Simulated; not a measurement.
**C3H9NSi: single points with varied inputs**

How do the results and run time of C3H9NSi respond when the settings are drawn wide?

Computed with an electronic-structure code, Gaussian basis. Level: the settings change from run to run.

## Step 1: The molecule

An earlier PBE0-D4 in a triple-zeta def2 set relaxation fixed the geometry.

SMILES `C/C=N\[SiH2]C`, 14 atoms, charge 0, spin multiplicity 1.

Atoms are counted from 1 here; the program's logs count them from 0.

Bond lengths: C1–C2 1.496 Å, C1–H6 1.095 Å, C1–H7 1.090 Å, C1–H8 1.095 Å, C2–N3 1.258 Å, C2–H9 1.102 Å, N3–Si4 1.733 Å, Si4–C5 1.863 Å, Si4–H10 1.487 Å, Si4–H11 1.498 Å, C5–H12 1.093 Å, C5–H13 1.093 Å, C5–H14 1.092 Å. Angles: C2–C1–H6 109.8°, C2–C1–H7 112.4°, C2–C1–H8 109.5°, H6–C1–H7 109.4°, H6–C1–H8 106.4°, H7–C1–H8 109.2°, C1–C2–N3 128.6°, C1–C2–H9 113.7°, N3–C2–H9 117.7°, C2–N3–Si4 132.9°, N3–Si4–C5 107.9°, N3–Si4–H10 106.1°, N3–Si4–H11 115.6°, C5–Si4–H10 111.0°, C5–Si4–H11 108.9°, H10–Si4–H11 107.4°, Si4–C5–H12 110.6°, Si4–C5–H13 110.7° and more.

Geometry (Å):

```mol
C3H9NSi
  3D, bonds by distance, orders not assigned

 14 13  0  0  0  0  0  0  0  0999 V2000
   -1.7186    1.2324    0.9630 C   0  0
   -0.9401    1.3707   -0.3068 C   0  0
   -0.1813    0.5321   -0.8571 N   0  0
    0.3064   -1.0753   -0.4305 Si  0  0
    2.1683   -1.1314   -0.4507 C   0  0
   -1.4481    2.0383    1.6525 H   0  0
   -1.5542    0.2704    1.4474 H   0  0
   -2.7862    1.3519    0.7514 H   0  0
   -1.0726    2.3452   -0.8037 H   0  0
   -0.2648   -1.9692   -1.4731 H   0  0
   -0.1801   -1.5671    0.8979 H   0  0
    2.5249   -2.1464   -0.2582 H   0  0
    2.5831   -0.4742    0.3173 H   0  0
    2.5502   -0.8065   -1.4206 H   0  0
  1  2  8  0
  2  3  8  0
  3  4  8  0
  4  5  8  0
  1  6  8  0
  1  7  8  0
  1  8  8  0
  2  9  8  0
  4 10  8  0
  4 11  8  0
  5 12  8  0
  5 13  8  0
  5 14  8  0
M  END
```

## Step 2: wB97X-V/aug-cc-pVDZ

Options: density fitting with def2-universal-jkfit.

in.yaml reads:

```yaml
crystal:
  periodic: [false, false, false]
  atoms:
    - {symbol: C, position_ang: [-1.718614, 1.232351, 0.963030]}
    - {symbol: C, position_ang: [-0.940066, 1.370736, -0.306777]}
    - {symbol: N, position_ang: [-0.181347, 0.532055, -0.857053]}
    - {symbol: Si, position_ang: [0.306418, -1.075340, -0.430509]}
    - {symbol: C, position_ang: [2.168330, -1.131441, -0.450715]}
    - {symbol: H, position_ang: [-1.448141, 2.038336, 1.652505]}
    - {symbol: H, position_ang: [-1.554209, 0.270358, 1.447351]}
    - {symbol: H, position_ang: [-2.786161, 1.351867, 0.751387]}
    - {symbol: H, position_ang: [-1.072552, 2.345247, -0.803723]}
    - {symbol: H, position_ang: [-0.264753, -1.969190, -1.473143]}
    - {symbol: H, position_ang: [-0.180071, -1.567070, 0.897943]}
    - {symbol: H, position_ang: [2.524911, -2.146359, -0.258215]}
    - {symbol: H, position_ang: [2.583071, -0.474239, 0.317302]}
    - {symbol: H, position_ang: [2.550186, -0.806509, -1.420585]}
basis:
  gaussian: {orbitals: aug-cc-pVDZ, fitting: {mean_field: def2-universal-jkfit}}
hamiltonian: {xc: {name: wB97X-V}}
output: {forces: true}
```

On the command line:

```
$ dft run in.yaml --threads 4 --pin off --events-out ev --progress --plain --max-ram 10444MiB
```

The program printed, shortened:

```text
Functional definition: wB97X-V
  name "wB97X-V"
  cite "Mardirossian & Head-Gordon, Phys. Chem. Chem. Phys. 16, 9904 (2014) doi:10.1039/C3CP54374A"
  cite "Becke, J. Chem. Phys. 107, 8554 (1997) doi:10.1063/1.475007"
  cite "Vydrov & Van Voorhis, J. Chem. Phys. 133, 244103 (2010) doi:10.1063/1.3521275"
[...]
      + integral(e_c_pw_opposite_spin*poly(b97_u_opposite, cos0, cos1)) + vv10(b, c)
592 factors; integrals over basis functions are off by at most 3.2e-1 eV
592 factors; integrals over basis functions are off by at most 2.9e-4 eV
[...]
mean field -12623.32698896 eV, -463.8987104458 hartree, gradient 6.5e-5 eV, S^2 0.000000; 0 other end points of the search recorded, 0 dependent functions left out
[...]
reference -12623.32698395 eV, -463.8987102618 hartree; 24, 24 occupied and 176, 176 virtual orbitals, 592 factors
Total energy: -12623.32698395 eV, -463.8987102618 hartree
Atom 0 at    -1.718614     1.232351     0.963030 Å, force    -0.106306    -0.018146     0.159121 eV/Å
Atom 1 at    -0.940066     1.370736    -0.306777 Å, force    -0.279160     0.389938     0.144867 eV/Å
Atom 2 at    -0.181347     0.532055    -0.857053 Å, force     0.266784     0.310913    -0.619255 eV/Å
Atom 3 at     0.306418    -1.075340    -0.430509 Å, force     0.058969    -0.661620     0.187221 eV/Å
Atom 4 at     2.168330    -1.131441    -0.450715 Å, force     0.011264    -0.014718     0.004252 eV/Å
Atom 5 at    -1.448141     2.038336     1.652505 Å, force     0.079023     0.170960     0.144648 eV/Å
Atom 6 at    -1.554209     0.270358     1.447351 Å, force     0.036628    -0.221517     0.119067 eV/Å
Atom 7 at    -2.786161     1.351867     0.751387 Å, force    -0.227464     0.014779    -0.060554 eV/Å
Atom 8 at    -1.072552     2.345247    -0.803723 Å, force    -0.013940     0.180873    -0.109581 eV/Å
Atom 9 at    -0.264753    -1.969190    -1.473143 Å, force    -0.070745    -0.109876    -0.126824 eV/Å
Atom 10 at    -0.180071    -1.567070     0.897943 Å, force    -0.066781    -0.039429     0.162270 eV/Å
Atom 11 at     2.524911    -2.146359    -0.258215 Å, force     0.100625    -0.236985     0.046226 eV/Å
Atom 12 at     2.583071    -0.474239     0.317302 Å, force     0.109499     0.158445     0.180558 eV/Å
Atom 13 at     2.550186    -0.806509    -1.420585 Å, force     0.101603     0.076383    -0.232018 eV/Å
Dipole moment:    -0.138264     0.163612     0.297861 e Å
```

Wall time 9.5 s (4 threads of Arm Neoverse V1, shared host); peak memory 0.58 GiB.

Largest force 0.743 eV/Å, dipole 1.76 D.

## Step 3: B2PLYP/aug-cc-pVDZ

This run has atoms shaken by 0.03 Å, a grid of angular degree 11, the search for lower states set to off.

in.yaml reads:

```yaml
crystal:
  periodic: [false, false, false]
  atoms:
    - {symbol: C, position_ang: [-1.690710, 1.313124, 0.943660]}
    - {symbol: C, position_ang: [-0.946558, 1.343925, -0.276912]}
    - {symbol: N, position_ang: [-0.129687, 0.530415, -0.804524]}
    - {symbol: Si, position_ang: [0.311261, -1.045255, -0.420457]}
    - {symbol: C, position_ang: [2.114757, -1.118995, -0.426020]}
    - {symbol: H, position_ang: [-1.473868, 2.099735, 1.616457]}
    - {symbol: H, position_ang: [-1.553173, 0.248646, 1.396613]}
    - {symbol: H, position_ang: [-2.830675, 1.372657, 0.781494]}
    - {symbol: H, position_ang: [-1.067781, 2.341030, -0.809422]}
    - {symbol: H, position_ang: [-0.226329, -1.920755, -1.430064]}
    - {symbol: H, position_ang: [-0.218590, -1.581364, 0.894182]}
    - {symbol: H, position_ang: [2.509200, -2.167012, -0.296374]}
    - {symbol: H, position_ang: [2.601312, -0.507024, 0.374578]}
    - {symbol: H, position_ang: [2.510288, -0.817083, -1.458619]}
basis:
  gaussian: {orbitals: aug-cc-pVDZ, final_grid: {core_spheres: 5, valence_spheres: 4, degree: 11}}
hamiltonian: {xc: {name: B2PLYP}}
scf: {lower_state_search: off}
output: {forces: true}
```

The command is unchanged.

The program printed, shortened:

```text
Functional definition: B2PLYP
  name "B2PLYP"
  cite "Grimme, J. Chem. Phys. 124, 034108 (2006) doi:10.1063/1.2148954"
  cite "Becke, Phys. Rev. A 38, 3098 (1988) doi:10.1103/PhysRevA.38.3098"
  cite "Lee, Yang & Parr, Phys. Rev. B 37, 785 (1988) doi:10.1103/PhysRevB.37.785"
[...]
1977 factors; integrals over basis functions are off by at most 9.5e-4 eV
[...]
mean field -12610.20789265 eV, -463.4165925491 hartree, gradient 1.8e-6 eV, S^2 0.000000; 0 other end points of the search recorded, 0 dependent functions left out
9 core orbitals not correlated: weight in the atoms' cores, before any rotation towards them, 1.000 or more for the frozen orbitals, at most 0.000 for the correlated occupied ones
reference -12610.20813719 eV, -463.4166015355 hartree; 15, 15 occupied and 176, 176 virtual orbitals, 1977 factors
second order -24.12551805 eV of doubles, -0.00000000 eV of singles
[...]
Atom 5 at    -1.473868     2.099735     1.616457 Å, force     0.571079     1.028144     0.996589 eV/Å
Atom 6 at    -1.553173     0.248646     1.396613 Å, force    -0.172003     1.886239    -0.042377 eV/Å
Atom 7 at    -2.830675     1.372657     0.781494 Å, force     1.434804     0.113564    -0.183093 eV/Å
Atom 8 at    -1.067781     2.341030    -0.809422 Å, force     0.125366    -0.710365     0.172181 eV/Å
Atom 9 at    -0.226329    -1.920755    -1.430064 Å, force    -0.431689    -0.550784    -0.818232 eV/Å
Atom 10 at    -0.218590    -1.581364     0.894182 Å, force     0.066236     0.102192    -0.063206 eV/Å
Atom 11 at     2.509200    -2.167012    -0.296374 Å, force    -0.409857     0.672342     0.030802 eV/Å
Atom 12 at     2.601312    -0.507024     0.374578 Å, force    -0.295368    -0.196391    -0.616310 eV/Å
Atom 13 at     2.510288    -0.817083    -1.458619 Å, force    -0.467835    -0.038106     1.308047 eV/Å
Dipole moment:    -0.164261     0.194270     0.276020 e Å
Checks for a lower state left out: starts, cluster_reference, orbital_swaps, neighbouring_geometries, increment
```

It took 10 s on 4 threads of Arm Neoverse V1, shared host; peak memory 0.75 GiB.

Largest force 5.294 eV/Å, dipole 1.80 D.

## Step 4: wB97X-V/aug-cc-pVDZ

in.yaml reads:

```yaml
crystal:
  periodic: [false, false, false]
  atoms:
    - {symbol: C, position_ang: [-1.718614, 1.232351, 0.963030]}
    - {symbol: C, position_ang: [-0.940066, 1.370736, -0.306777]}
    - {symbol: N, position_ang: [-0.181347, 0.532055, -0.857053]}
    - {symbol: Si, position_ang: [0.306418, -1.075340, -0.430509]}
    - {symbol: C, position_ang: [2.168330, -1.131441, -0.450715]}
    - {symbol: H, position_ang: [-1.448141, 2.038336, 1.652505]}
    - {symbol: H, position_ang: [-1.554209, 0.270358, 1.447351]}
    - {symbol: H, position_ang: [-2.786161, 1.351867, 0.751387]}
    - {symbol: H, position_ang: [-1.072552, 2.345247, -0.803723]}
    - {symbol: H, position_ang: [-0.264753, -1.969190, -1.473143]}
    - {symbol: H, position_ang: [-0.180071, -1.567070, 0.897943]}
    - {symbol: H, position_ang: [2.524911, -2.146359, -0.258215]}
    - {symbol: H, position_ang: [2.583071, -0.474239, 0.317302]}
    - {symbol: H, position_ang: [2.550186, -0.806509, -1.420585]}
basis:
  gaussian: {orbitals: aug-cc-pVDZ}
hamiltonian: {xc: {name: wB97X-V}}
output: {forces: true}
```

Same command.

The program printed, shortened:

```text
Functional definition: wB97X-V
  name "wB97X-V"
  cite "Mardirossian & Head-Gordon, Phys. Chem. Chem. Phys. 16, 9904 (2014) doi:10.1039/C3CP54374A"
  cite "Becke, J. Chem. Phys. 107, 8554 (1997) doi:10.1063/1.475007"
  cite "Vydrov & Van Voorhis, J. Chem. Phys. 133, 244103 (2010) doi:10.1063/1.3521275"
[...]
      + integral(e_c_pw_opposite_spin*poly(b97_u_opposite, cos0, cos1)) + vv10(b, c)
1977 factors; integrals over basis functions are off by at most 9.8e-4 eV
889 factors; integrals over basis functions are off by at most 3.8e-6 eV
[...]
mean field -12623.32406822 eV, -463.8986031107 hartree, gradient 3.8e-5 eV, S^2 0.000000; 0 other end points of the search recorded, 0 dependent functions left out
[...]
reference -12623.32406321 eV, -463.8986029266 hartree; 24, 24 occupied and 176, 176 virtual orbitals, 1977 factors
Total energy: -12623.32406321 eV, -463.8986029266 hartree
[...]
Atom 4 at     2.168330    -1.131441    -0.450715 Å, force     0.011842    -0.014743     0.004170 eV/Å
Atom 5 at    -1.448141     2.038336     1.652505 Å, force     0.078944     0.170725     0.144410 eV/Å
Atom 6 at    -1.554209     0.270358     1.447351 Å, force     0.036696    -0.221288     0.118831 eV/Å
Atom 7 at    -2.786161     1.351867     0.751387 Å, force    -0.227099     0.014744    -0.060544 eV/Å
Atom 8 at    -1.072552     2.345247    -0.803723 Å, force    -0.013964     0.180770    -0.109481 eV/Å
Atom 9 at    -0.264753    -1.969190    -1.473143 Å, force    -0.069969    -0.109084    -0.126268 eV/Å
Atom 10 at    -0.180071    -1.567070     0.897943 Å, force    -0.066101    -0.038929     0.161271 eV/Å
Atom 11 at     2.524911    -2.146359    -0.258215 Å, force     0.100404    -0.236344     0.046109 eV/Å
Atom 12 at     2.583071    -0.474239     0.317302 Å, force     0.109192     0.158014     0.179983 eV/Å
Atom 13 at     2.550186    -0.806509    -1.420585 Å, force     0.101323     0.076207    -0.231312 eV/Å
Dipole moment:    -0.138252     0.163580     0.297878 e Å
```

It took 14 s on 4 threads of Arm Neoverse V1, shared host; peak memory 0.94 GiB.

Largest force 0.743 eV/Å, dipole 1.76 D.

## Step 5: revPBE/def2-TZVPP

in.yaml, as its differences from that of step 4:

```diff
@@ -18,4 +18,3 @@
 basis:
-  gaussian: {orbitals: aug-cc-pVDZ}
-hamiltonian: {xc: {name: wB97X-V}}
-output: {forces: true}
+  gaussian: {orbitals: def2-TZVPP}
+hamiltonian: {xc: {name: revPBE}}
```

Launched as before.

The program printed:

```text
Functional definition: revPBE
  name "revPBE"
  cite "Zhang & Yang, Phys. Rev. Lett. 80, 890 (1998) doi:10.1103/PhysRevLett.80.890"
  cite "Perdew, Burke & Ernzerhof, Phys. Rev. Lett. 77, 3865 (1996) doi:10.1103/PhysRevLett.77.3865"
  parameter kappa = 1.245
  parameter beta = 0.06672455060314922
  exchange = pbe_x(kappa = kappa, mu = beta*pi^2/3)
  correlation = pbe_c(beta = beta)
1514 factors; their error is unknown
mean field evaluation 1: about -12606.6052 eV, gradient 9.0e1 eV
mean field evaluation 2: about -12566.9656 eV, gradient 1.4e2 eV
mean field evaluation 4: about -12624.0754 eV, gradient 1.7e1 eV
mean field evaluation 8: about -12624.7185 eV, gradient 1.4e-1 eV
mean field evaluation 16: about -12624.6775 eV, gradient 8.5e-4 eV
mean field -12624.67747753 eV, -463.9483399854 hartree, gradient 4.2e-5 eV, S^2 0.000000; 0 other end points of the search recorded, 0 dependent functions left out
reference -12624.67754095 eV, -463.9483423161 hartree; 24, 24 occupied and 268, 268 virtual orbitals, 1514 factors
Total energy: -12624.67754095 eV, -463.9483423161 hartree
```

Wall time 2.5 s (4 threads of Arm Neoverse V1, shared host); peak memory 0.38 GiB.

## Step 6: RPBE/def2-SVPD

Set apart from the defaults: density fitting with cc-pVTZ-jkfit.

in.yaml, as its differences from that of step 5:

```diff
@@ -18,3 +18,4 @@
 basis:
-  gaussian: {orbitals: def2-TZVPP}
-hamiltonian: {xc: {name: revPBE}}
+  gaussian: {orbitals: def2-SVPD, fitting: {mean_field: cc-pVTZ-jkfit}}
+hamiltonian: {xc: {name: RPBE}}
+output: {forces: true}
```

The command is unchanged.

The program printed, shortened:

```text
Functional definition: RPBE
  name "RPBE"
  cite "Hammer, Hansen & Nørskov, Phys. Rev. B 59, 7413 (1999) doi:10.1103/PhysRevB.59.7413"
  cite "Perdew, Burke & Ernzerhof, Phys. Rev. Lett. 77, 3865 (1996) doi:10.1103/PhysRevLett.77.3865"
[...]
707 factors; integrals over basis functions are off by at most 1.4e-1 eV
[...]
mean field -12619.47382533 eV, -463.7571092945 hartree, gradient 4.4e-5 eV, S^2 0.000000; 0 other end points of the search recorded, 0 dependent functions left out
[...]
reference -12619.47388247 eV, -463.7571113941 hartree; 24, 24 occupied and 152, 152 virtual orbitals, 707 factors
Total energy: -12619.47388247 eV, -463.7571113941 hartree
Atom 0 at    -1.718614     1.232351     0.963030 Å, force    -0.024733    -0.011853     0.053650 eV/Å
Atom 1 at    -0.940066     1.370736    -0.306777 Å, force    -0.583349     0.664805     0.396505 eV/Å
[...]
Atom 4 at     2.168330    -1.131441    -0.450715 Å, force    -0.009332    -0.032127    -0.004608 eV/Å
Atom 5 at    -1.448141     2.038336     1.652505 Å, force     0.096765     0.391121     0.346177 eV/Å
Atom 6 at    -1.554209     0.270358     1.447351 Å, force     0.044153    -0.414739     0.248297 eV/Å
Atom 7 at    -2.786161     1.351867     0.751387 Å, force    -0.520411     0.072368    -0.069021 eV/Å
Atom 8 at    -1.072552     2.345247    -0.803723 Å, force    -0.083730     0.529764    -0.247259 eV/Å
Atom 9 at    -0.264753    -1.969190    -1.473143 Å, force    -0.126687    -0.207711    -0.239407 eV/Å
Atom 10 at    -0.180071    -1.567070     0.897943 Å, force    -0.097035    -0.144870     0.287609 eV/Å
Atom 11 at     2.524911    -2.146359    -0.258215 Å, force     0.191968    -0.482297     0.093563 eV/Å
Atom 12 at     2.583071    -0.474239     0.317302 Å, force     0.230767     0.311363     0.365405 eV/Å
Atom 13 at     2.550186    -0.806509    -1.420585 Å, force     0.212809     0.154783    -0.464896 eV/Å
Dipole moment:    -0.112838     0.156621     0.272226 e Å
```

Wall time 1.9 s (4 threads of Arm Neoverse V1, shared host).

Largest force 1.145 eV/Å, dipole 1.60 D.

## Step 7: BLYP/cc-pVTZ-DK

Options: atoms shaken by 0.08 Å, density fitting with cc-pVTZ-jkfit, D3(BJ) dispersion, the search for lower states set to full.

in.yaml reads:

```yaml
crystal:
  periodic: [false, false, false]
  atoms:
    - {symbol: C, position_ang: [-1.637994, 1.313240, 0.956809]}
    - {symbol: C, position_ang: [-0.968669, 1.517522, -0.317740]}
    - {symbol: N, position_ang: [-0.277275, 0.479197, -1.041761]}
    - {symbol: Si, position_ang: [0.293999, -1.004761, -0.435222]}
    - {symbol: C, position_ang: [2.142914, -1.014921, -0.451360]}
    - {symbol: H, position_ang: [-1.464678, 2.069284, 1.661749]}
    - {symbol: H, position_ang: [-1.405023, 0.363069, 1.392237]}
    - {symbol: H, position_ang: [-2.772743, 1.403092, 0.675806]}
    - {symbol: H, position_ang: [-0.986995, 2.348422, -0.761579]}
    - {symbol: H, position_ang: [-0.189221, -1.993227, -1.521845]}
    - {symbol: H, position_ang: [-0.106878, -1.528470, 1.104419]}
    - {symbol: H, position_ang: [2.661108, -2.137434, -0.235919]}
    - {symbol: H, position_ang: [2.500492, -0.448375, 0.306552]}
    - {symbol: H, position_ang: [2.609415, -0.818865, -1.330576]}
basis:
  gaussian: {orbitals: cc-pVTZ-DK, fitting: {mean_field: cc-pVTZ-jkfit}}
hamiltonian: {xc: {name: BLYP}, dispersion: d3bj}
scf: {lower_state_search: full}
output: {forces: true}
```

Launched as before.

The program printed, shortened:

```text
Functional definition: BLYP
  name "BLYP"
  cite "Becke, Phys. Rev. A 38, 3098 (1988) doi:10.1103/PhysRevA.38.3098"
  cite "Lee, Yang & Parr, Phys. Rev. B 37, 785 (1988) doi:10.1103/PhysRevB.37.785"
[...]
707 factors; integrals over basis functions are off by at most 7.5e-1 eV
[...]
mean field -12641.66447120 eV, -464.5726004887 hartree, gradient 3.4e-5 eV, S^2 0.000000; 0 other end points of the search recorded, 0 dependent functions left out
[...]
reference -12641.66488544 eV, -464.5726157117 hartree; 24, 24 occupied and 256, 256 virtual orbitals, 707 factors
Total energy: -12642.28201758 eV, -464.5952948996 hartree
Relativity: scalar
Atom 0 at    -1.637994     1.313240     0.956809 Å, force    -2.378042    -0.336593    -1.185611 eV/Å
Atom 1 at    -0.968669     1.517522    -0.317740 Å, force     3.758725   -11.004579    -0.064137 eV/Å
[...]
Atom 4 at     2.142914    -1.014921    -0.451360 Å, force    -0.088740    -5.240805     0.854898 eV/Å
Atom 5 at    -1.464678     2.069284     1.661749 Å, force     0.312489     1.435927     1.102807 eV/Å
Atom 6 at    -1.405023     0.363069     1.392237 Å, force    -0.145219    -0.695615     0.243770 eV/Å
Atom 7 at    -2.772743     1.403092     0.675806 Å, force     1.412077    -0.350183     0.756116 eV/Å
Atom 8 at    -0.986995     2.348422    -0.761579 Å, force    -0.380166     6.678294    -3.639960 eV/Å
Atom 9 at    -0.189221    -1.993227    -1.521845 Å, force     0.085256     0.252495     0.760806 eV/Å
Atom 10 at    -0.106878    -1.528470     1.104419 Å, force     0.231540     0.597184    -1.652782 eV/Å
Atom 11 at     2.661108    -2.137434    -0.235919 Å, force    -1.716200     2.353373    -0.203558 eV/Å
Atom 12 at     2.500492    -0.448375     0.306552 Å, force     1.342739     2.084110     2.388707 eV/Å
Atom 13 at     2.609415    -0.818865    -1.330576 Å, force     1.127574     1.201206    -2.862431 eV/Å
Dipole moment:    -0.163626     0.429103     0.339423 e Å
```

It took 3 s on 4 threads of Arm Neoverse V1, shared host; peak memory 0.42 GiB.

Largest force 11.629 eV/Å, dipole 2.74 D.

(Continued in part 2 of 2.)
